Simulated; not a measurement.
# InBi: relaxation and properties, part 3 of 4

Aim: for InBi, relax cell and atoms, compute bands, density of states and charges and compare with the cell as listed.

DFT PBE, scalar-relativistic, plane waves, PAW.

### Step 4. Changing settings: occupations.method fermi_dirac, occupations.width 0.05

The COD entry's cell or inner coordinates are ideal or old and differ from later refinements, so a difference from it is no clean test against experiment.

Input file input.yaml:

```yaml
crystal:
  lattice:
    - [4.9688472454, 0.0, 0.0]
    - [0.0, 4.9688472454, 0.0]
    - [0.0, 0.0, 5.053230038]
  atoms:
    - { symbol: In, position: [0.0, 0.0, 0.0] }
    - { symbol: In, position: [0.5, 0.5, 0.0] }
    - { symbol: Bi, position: [0.0, 0.5, 0.3911998083] }
    - { symbol: Bi, position: [0.5, 0.0, 0.6088001917] }
basis:
  ecutwfc: 420
kpoints:
  mp_grid: { grid: [8, 8, 10] }
hamiltonian:
  xc: pbe
scf:
  occupations: { method: fermi_dirac, width: 0.05 }
output:
  forces: true
  eigenvalues: true
  stress: true
```

The run is started by

```sh
dft run input.yaml --threads 1 --pin off --max-ram 2560MiB --backend cpu --events-out ev --progress --plain --runs-dir out
```

The program printed, shortened:

```text
Warning: RAYON_NUM_THREADS=1 ignored (pool sized by the plan → 1); use --threads N
[...]
Pseudopotentials: kind: paw
Pseudopotential: In, paw, valence charge 13, recommended cutoff 420 eV (normal), In.paw
Pseudopotential: Bi, paw, valence charge 15, recommended cutoff 420 eV (normal), Bi.paw
Functional definition: PBE
[...]
Crystal: 4 atoms, lattice volume = 124.761 Å³
[...]
--- Forces (eV/Å), atoms counted from 1 ---
  atom   1  In     0.00000000     0.00000000     0.00000000
  atom   2  In    -0.00000000     0.00000000    -0.00000000
  atom   3  Bi     0.00000000     0.00000000    -0.00258509
  atom   4  Bi    -0.00000000     0.00000000     0.00258509
[...]
--- Stress (GPa, compression-positive) ---
       -0.004559      -0.000000      -0.000000
       -0.000000      -0.004559      -0.000000
       -0.000000      -0.000000      -0.003741
  P = ⅓ Tr σ = -0.0043 GPa (-0.043 kbar)
--- Band table (eV; the first three rows and the last of 90) ---
[...]
```

Run time: 21 s. Hardware: 1 thread of Arm Neoverse V2, shared host; peak memory 0.54 GiB.

| run | ending | energy change | pressure (GPa) | gap (eV) | force (eV/Å) | cycles | time |
| --- | --- | --- | --- | --- | --- | --- | --- |
| step 3 | converged | 0 | 0.0 | 0.00 | 0.00 | - | 2.4 min |
| variant | converged | +0.1 meV/atom (σ→0) | 0.0 | 0.00 | 0.00 | 7 | 21 s |

Changing the smearing leaves the energy as it was (+0.1 meV/atom).

### Step 5. Static run: bands, density of states and charges

Input file input.yaml:

```yaml
crystal:
  lattice:
    - [4.9688472454, 0.0, 0.0]
    - [0.0, 4.9688472454, 0.0]
    - [0.0, 0.0, 5.053230038]
  atoms:
    - { symbol: In, position: [0.0, 0.0, 0.0] }
    - { symbol: In, position: [0.5, 0.5, 0.0] }
    - { symbol: Bi, position: [0.0, 0.5, 0.3911998083] }
    - { symbol: Bi, position: [0.5, 0.0, 0.6088001917] }
basis:
  ecutwfc: 420
kpoints:
  mp_grid: { grid: [8, 8, 10] }
  band_path:
    path:
      - [[0.0, 0.0, 0.0], [0.0, 0.5, 0.0], [0.5, 0.5, 0.0], [0.0, 0.0, 0.0], [0.0, 0.0, 0.5], [0.0, 0.5, 0.5], [0.5, 0.5, 0.5], [0.0, 0.0, 0.5]]
      - [[0.0, 0.5, 0.0], [0.0, 0.5, 0.5]]
      - [[0.5, 0.5, 0.0], [0.5, 0.5, 0.5]]
    npoints: 14
hamiltonian:
  xc: pbe
scf:
  occupations: { method: gaussian, width: 0.1 }
  n_extra_bands: 10
output:
  forces: true
  stress: true
  eigenvalues: true
  populations: true
  dos: { projected: true, de: 0.02, nscf_kmesh: { grid: [12, 12, 15] } }
  bader: true
  write_density: true
  write_potential: true
  elf: true
  volumetric_format: npy
```

The run is started by

```sh
dft run input.yaml --threads 1 --pin off --max-ram 2560MiB --backend cpu --events-out ev --progress --plain --runs-dir out
```

The program printed:

```text
Warning: RAYON_NUM_THREADS=1 ignored (pool sized by the plan → 1); use --threads N
scf.n_extra_bands = 10 over 28 filled bands (N_el = 56.0): the run solves 38 bands
[... 9 set-up lines as earlier in the session ...]
Crystal: 4 atoms, lattice volume = 124.761 Å³
Basis set: ecut = 420 eV, 2469 PW (Γ), exchange–correlation on 72×72×72 points (8 copies of the dense FFT grid, shifted against one another)
Bands: 38, of which v1, the nominal top of the filled ones, is band 28 counted from 1 (27 counted from 0)
[... 1 set-up line as earlier in the session ...]
Space group: P4/nmm (ITA 129), of the structure as read, at distance tolerance 5.0e-5 Å
k-points: 90 of 640
[... 8 set-up lines as earlier in the session ...]
SCF iter   1: F=—  HF=-35988.818942 eV  |F-HF|=—  |Δ(HF+E_count)|=         —  Δρ=1.54e-3  dr2=6.27e-3  ethr=1.77e-3  ⟨swp⟩=8.2  Hψ=16375  notcnv=0  defer=68
preconditioner: auto → Kerker (q_TF=auto, 2.387 Å⁻¹)  [metal: Δε(μ)=0.061 eV  Ē_g=18.920 eV  σ=0.100 eV  W_gap=0.34  n_scr=26 (ndim 8)  ℏωp=24.9 eV  f_vac=0.000  D(μ)=0.85/eV (n_scr^D=0)]
SCF iter   2: F=—  HF=-35988.816508 eV  |F-HF|=—  |Δ(HF+E_count)|=   2.43e-3  Δρ=8.82e-4  dr2=2.12e-3  ethr=1.12e-5  ⟨swp⟩=2.1  Hψ=6395  notcnv=0  defer=76
SCF iter   3: F=—  HF=-35988.816371 eV  |F-HF|=—  |Δ(HF+E_count)|=   1.36e-4  Δρ=3.45e-4  dr2=2.61e-4  ethr=3.78e-6  ⟨swp⟩=2.2  Hψ=3993  notcnv=0  defer=76
SCF iter   4: F=—  HF=-35988.816316 eV  |F-HF|=—  |Δ(HF+E_count)|=   5.50e-5  Δρ=1.40e-4  dr2=2.61e-5  ethr=4.66e-7  ⟨swp⟩=2.1  Hψ=3934  notcnv=0  defer=76
SCF iter   5: F=—  HF=-35988.816273 eV  |F-HF|=—  |Δ(HF+E_count)|=   4.37e-5  Δρ=2.24e-5  dr2=5.92e-7  ethr=4.66e-8  ⟨swp⟩=2.0  Hψ=5672  notcnv=0  defer=76
SCF iter   6: F=—  HF=-35988.816273 eV  |F-HF|=—  |Δ(HF+E_count)|=   6.46e-7  Δρ=1.10e-5  dr2=1.18e-7  ethr=1.79e-10  ⟨swp⟩=15.8  Hψ=27396  notcnv=0
SCF iter   7: F=-35988.816273 eV  HF=-35988.816273 eV  |F-HF|=2.32e-9  |Δ(HF+E_count)|=   1.95e-8  Δρ=2.72e-6  dr2=1.39e-8  ethr=1.79e-10  ⟨swp⟩=8.1  Hψ=19380  notcnv=0
SCF 1 converged in 7 iterations: F = -35988.816273 eV  dr2 = 1.39e-8
NSCF: frozen V_eff on 129 k-points
NSCF: frozen V_eff on 224 k-points
SCF converged after 7 iterations
Free energy (F): -35988.816273 eV
Harris-Foulkes:  -35988.816273 eV  (|F-HF|=2.32e-9)
Internal energy: -35988.812032 eV  (E = F + TS)
E sigma→0 (E₀):  -35988.814152 eV
Entropy (-TS):   -0.004242 eV (-1.060 meV/atom)
Fermi energy:    9.646293 eV
--- Per-component energies (eV) ---
  E_band       = -276.440955
  E_kinetic    = 1086.062778
  E_local      = -5289.665976  (includes V_loc(G=0)·N_el)
  E_nonlocal   = 1851.279008
  E_hartree    = 1866.947359
  E_xc         = -733.458510
  E_vxc        = -487.030805  (∫ρ·V_xc dr)
  E_paw        = -29631.179922  (= ΣΔE_a)
  E_vpaw       = -1170.980809  (= ΣTr[D̂ρ^β])
  E_aug_tail   = -0.000810  (compensation charges beyond the density's cutoff)
  E_ewald      = -5138.795959
  E_smearing   = -0.004242  (= −TS)
  E_closure    = -0.000000  (closes the sum)
  Σ components = -35988.816273   (vs F -35988.816273, Δ=0.00e0)
--- Forces (eV/Å), atoms counted from 1 ---
  atom   1  In     0.00000000     0.00000000     0.00000000
  atom   2  In    -0.00000000     0.00000000    -0.00000000
  atom   3  Bi     0.00000000     0.00000000    -0.00132888
  atom   4  Bi    -0.00000000     0.00000000     0.00132888
  max |Σ_I F_I| component: 2.17e-19 eV/Å
--- Stress (GPa, compression-positive) ---
       -0.010760      -0.000000      -0.000000
       -0.000000      -0.010760      -0.000000
       -0.000000      -0.000000       0.002933
  P = ⅓ Tr σ = -0.0062 GPa (-0.062 kbar)
--- Band table (eV; the first three rows and the last of 90) ---
  k-point 0: bands = ["-13.0061", "-12.9882", "-12.9535", "-12.9535", "-12.9508", "-12.9508", "-12.9482", "-12.9400", "-12.9345", "-12.9007", "-4.9239", "-4.9069", "-4.8254", "-4.8074", "-4.8074", "-4.7370", "-4.7370", "-4.7045", "-4.7033", "-4.6125", "-2.2941", "0.0957", "4.8600", "6.5707", "6.5707", "7.0622", "7.5801", "10.3147", "10.8208", "10.8208", "12.5596", "12.5596", "13.0234", "13.2697", "15.6482", "15.6605", "15.6605", "15.8640"]
  k-point 1: bands = ["-13.0061", "-12.9881", "-12.9535", "-12.9535", "-12.9509", "-12.9509", "-12.9479", "-12.9401", "-12.9343", "-12.9007", "-4.9239", "-4.9067", "-4.8244", "-4.8085", "-4.8085", "-4.7373", "-4.7373", "-4.7039", "-4.7033", "-4.6125", "-2.2552", "0.0547", "4.6344", "6.6375", "6.6375", "7.0912", "7.9415", "10.1336", "10.6588", "10.6588", "12.5285", "12.5285", "12.6722", "13.5247", "15.8663", "15.8663", "15.8987", "16.1369"]
  k-point 2: bands = ["-13.0059", "-12.9878", "-12.9534", "-12.9534", "-12.9510", "-12.9510", "-12.9473", "-12.9402", "-12.9336", "-12.9009", "-4.9240", "-4.9062", "-4.8219", "-4.8115", "-4.8115", "-4.7383", "-4.7383", "-4.7034", "-4.7023", "-4.6125", "-2.1435", "-0.0661", "4.2034", "6.8353", "6.8353", "7.1722", "8.7093", "9.8339", "10.1998", "10.1998", "12.0161", "12.5736", "12.5736", "14.0427", "15.8445", "16.0028", "16.0028", "16.2893"]
  k-point 89: bands = ["-12.9689", "-12.9689", "-12.9593", "-12.9593", "-12.9537", "-12.9537", "-12.9534", "-12.9534", "-12.9234", "-12.9234", "-4.8864", "-4.8864", "-4.8519", "-4.8519", "-4.7688", "-4.7688", "-4.7281", "-4.7281", "-4.6802", "-4.6802", "-0.6196", "-0.6196", "4.8357", "4.8357", "5.7216", "5.7216", "6.1893", "6.1893", "13.7742", "13.7742", "14.8988", "14.8988", "16.2070", "16.2070", "16.5981", "16.5981", "17.8128", "17.8128"]
--- Löwdin populations: 4 sites ---
  site symbol       q [e]
     0     In     13.0514
     1     In     13.0514
     2     Bi     14.8950
     3     Bi     14.8950
  spilling = 0.001916 (of n_electrons = 56.000000)
--- Bader charges: 4 sites ---
  site symbol  charge [e]  shift [e]
     0     In      0.1867     0.0000
     1     In      0.1867     0.0000
     2     Bi     -0.1867     0.0000
     3     Bi     -0.1867     0.0000
  estimated error of the sums over rays = 2.4e-4 e
```

It took 1.8 min on 1 thread of Arm Neoverse V2, shared host; peak memory 0.82 GiB.

Site by site:

| atom | Löwdin electrons | Bader charge (e) | Bader volume (Å³) |
| --- | --- | --- | --- |
| In1 | 13.05 | +0.19 | 27.4 |
| In2 | 13.05 | +0.19 | 27.4 |
| Bi3 | 14.89 | -0.19 | 35.0 |
| Bi4 | 14.89 | -0.19 | 35.0 |

bands.tsv at the labelled points (eV, zero at the Fermi level; the bands nearest the Fermi level):

| point | band 25 | band 26 | band 27 | band 28 | band 29 | band 30 | band 31 | band 32 |
| --- | --- | --- | --- | --- | --- | --- | --- | --- |
| Γ | -3.08 | -2.58 | -2.07 | 0.67 | 1.18 | 1.18 | 2.91 | 2.91 |
| X | -1.95 | -1.95 | -1.46 | -1.46 | 1.33 | 1.33 | 2.66 | 2.66 |
| M | -1.26 | -1.26 | 0.05 | 0.05 | 0.29 | 0.29 | 0.64 | 0.64 |
| Γ | -3.08 | -2.58 | -2.07 | 0.67 | 1.18 | 1.18 | 2.91 | 2.91 |
| Z | -1.77 | -1.77 | -1.10 | -1.10 | -0.87 | 1.20 | 2.41 | 3.30 |
| R | -1.10 | -1.10 | -0.77 | -0.77 | 0.03 | 0.03 | 1.98 | 1.98 |
| A | -3.92 | -3.92 | -3.46 | -3.46 | 4.13 | 4.13 | 5.25 | 5.25 |
| Z | -1.77 | -1.77 | -1.10 | -1.10 | -0.87 | 1.20 | 2.41 | 3.30 |
| X | -1.95 | -1.95 | -1.46 | -1.46 | 1.33 | 1.33 | 2.66 | 2.66 |
| R | -1.10 | -1.10 | -0.77 | -0.77 | 0.03 | 0.03 | 1.98 | 1.98 |
| M | -1.26 | -1.26 | 0.05 | 0.05 | 0.29 | 0.29 | 0.64 | 0.64 |
| A | -3.92 | -3.92 | -3.46 | -3.46 | 4.13 | 4.13 | 5.25 | 5.25 |

States per cell in windows of 1 eV, from dos.tsv and pdos.tsv (zero at the Fermi level):

| from | to | total | In 5s | In 5p | Bi 6p |
| --- | --- | --- | --- | --- | --- |
| -8 | -7 | 0.00 | 0.00 | 0.00 | 0.00 |
| -7 | -6 | 0.27 | 0.12 | 0.03 | 0.10 |
| -6 | -5 | 2.21 | 1.09 | 0.23 | 0.73 |
| -5 | -4 | 1.22 | 0.63 | 0.17 | 0.32 |
| -4 | -3 | 0.88 | 0.15 | 0.28 | 0.43 |
| -3 | -2 | 2.24 | 0.16 | 0.72 | 1.30 |
| -2 | -1 | 2.83 | 0.32 | 0.67 | 1.71 |
| -1 | 0 | 2.36 | 0.22 | 0.62 | 1.38 |
| 0 | 1 | 1.57 | 0.31 | 0.37 | 0.80 |
| 1 | 2 | 2.16 | 0.34 | 0.67 | 0.97 |
| 2 | 3 | 2.96 | 0.19 | 1.32 | 1.17 |
| 3 | 4 | 3.15 | 0.12 | 1.66 | 1.05 |
| 4 | 5 | 2.46 | 0.06 | 1.34 | 0.73 |
| 5 | 6 | 2.05 | 0.05 | 1.18 | 0.44 |

A further 44 or so states lie below the table's range.

Density in a lattice plane of the grid's cell (edges 4.97 and 5.05 Å, at 0.000 of the third edge), which holds In and Bi.

Values in e/Å³, 12 rows by 12 columns:
```
 6.52  3.49  0.72  0.21  0.14  0.13  0.13  0.13  0.14  0.21  0.72  3.49
 1.13  0.70  0.30  0.20  0.23  0.35  0.43  0.35  0.23  0.20  0.30  0.70
 0.20  0.18  0.17  0.23  0.53  1.61  2.56  1.61  0.53  0.23  0.17  0.18
 0.07  0.08  0.12  0.29  1.27  4.72  6.65  4.72  1.27  0.29  0.12  0.08
 0.04  0.05  0.10  0.30  1.53  5.44  7.58  5.44  1.53  0.30  0.10  0.05
 0.04  0.04  0.08  0.21  0.75  2.81  4.28  2.81  0.75  0.21  0.08  0.04
 0.04  0.04  0.06  0.12  0.28  0.58  0.79  0.58  0.28  0.12  0.06  0.04
 0.07  0.07  0.06  0.07  0.11  0.16  0.19  0.16  0.11  0.07  0.06  0.07
 0.20  0.16  0.10  0.06  0.05  0.06  0.06  0.06  0.05  0.06  0.10  0.16
 1.13  0.69  0.25  0.10  0.05  0.04  0.03  0.04  0.05  0.10  0.25  0.69
 6.52  3.49  0.70  0.16  0.06  0.04  0.04  0.04  0.06  0.16  0.70  3.49
12.98  6.63  1.16  0.22  0.09  0.06  0.06  0.06  0.09  0.22  1.16  6.63
```
Columns run along the first of these edges and rows up along the second, over one cell in 12 and 12 even steps from the bottom left corner. Atoms in the plane (fractional): In at (0.00, 0.00), Bi at (0.50, 0.61).

ELF in the same plane.

Ten even steps from '0' (0.00) to '9' (0.51):
```
001354556555555565545310
123554567766666776545532
555545777777777777754555
554457887777777778875445
555567877777677777876555
555567878753335787876555
334467888631213688876443
222357888522522588875322
111357888742124788875311
111246889875457898864211
111235789998889998753211
211223579999999997532211
332222357899999875322223
544332234578887543223344
555443222234443222234455
555444321111111112344455
555544432111111123444555
123554442211111224445532
001355443222222234455310
000355454433333445455300
```
Columns run along the first of these edges and rows up along the second, over one cell in 24 and 20 even steps from the bottom left corner. Atoms in the plane (fractional): In at (0.00, 0.00), Bi at (0.50, 0.61).

Both are smooth fields of the valence electrons: close to the nuclei they are not physical.

The highest ELF values outside the cores: 0.51 beside Bi, off the lines to its neighbours, 1.3 Å from Bi.

(Part 3 of 4 ends here.)
